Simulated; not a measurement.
# Sr⁹⁺ in [Ar] 3d10 4s1: an all-electron calculation

Aim: the levels, the sizes of the orbitals and the parts of the energy of the strontium ion Sr9+.

Program: a radial shooting solver on a logarithmic mesh, Libxc functionals. Level of theory: Dirac Kohn-Sham, LDA (Slater exchange, Perdew-Wang correlation), spin-unpolarised, spherical densities, finite nucleus. These are calculated values, not measurements, unless marked.

**1. Starting point**

* element: strontium (Z = 38)
* charge: +9
* electrons: 29
* configuration: [Ar] 3d10 4s1
* nuclear rms radius: 4.224 fm

Outer shells as boxes (Hund's rule):

Sr⁹⁺
```
[Ar] core
3d [↑↓][↑↓][↑↓][↑↓][↑↓]
4s [↑ ]
```

**2. Self-consistent calculation**

The run's settings:

```text
Z 38
configuration [Ar] 3d10 4s1
relativity Dirac
functional lda,pw
spin unpolarised
j_filling average
nucleus finite rms 4.224 fm
c 137.035999084
```

What does the calculation give?

As calculated:

| quantity | value |
| --- | --- |
| total energy | -3151.70310 hartree |
| exchange-correlation share of it | 3.07 % |
| −T/E | 1.0299 |
| highest occupied level | 4s1/2, -169.57 eV |
| most extended occupied level | 4s1/2, <r> = 1.17 bohr |
| radius at density 0.001 e/bohr³ | 2.16 bohr |
| maxima of the radial density | 3 |
| ionisation energy, NIST | 177.3 (exp.) eV |

**Reading.** The radial density shows 3 maxima for 4 occupied principal shells; where shells overlap, one shows as a shoulder or not at all. −T/E is 1.030: with relativity the kinetic term as defined here no longer equals −E. The top level binds by 169.57 eV, 96 % of the NIST ionisation energy of 177.3 eV. Spin polarisation and multiplet splitting are left out.

**Sources of the measured values.**

NIST reports: ionisation energy of Sr⁹⁺ 177.3 ± 0.06 eV.

Cost: the run behind this took 0.1 s of wall time on one thread (processor not recorded).
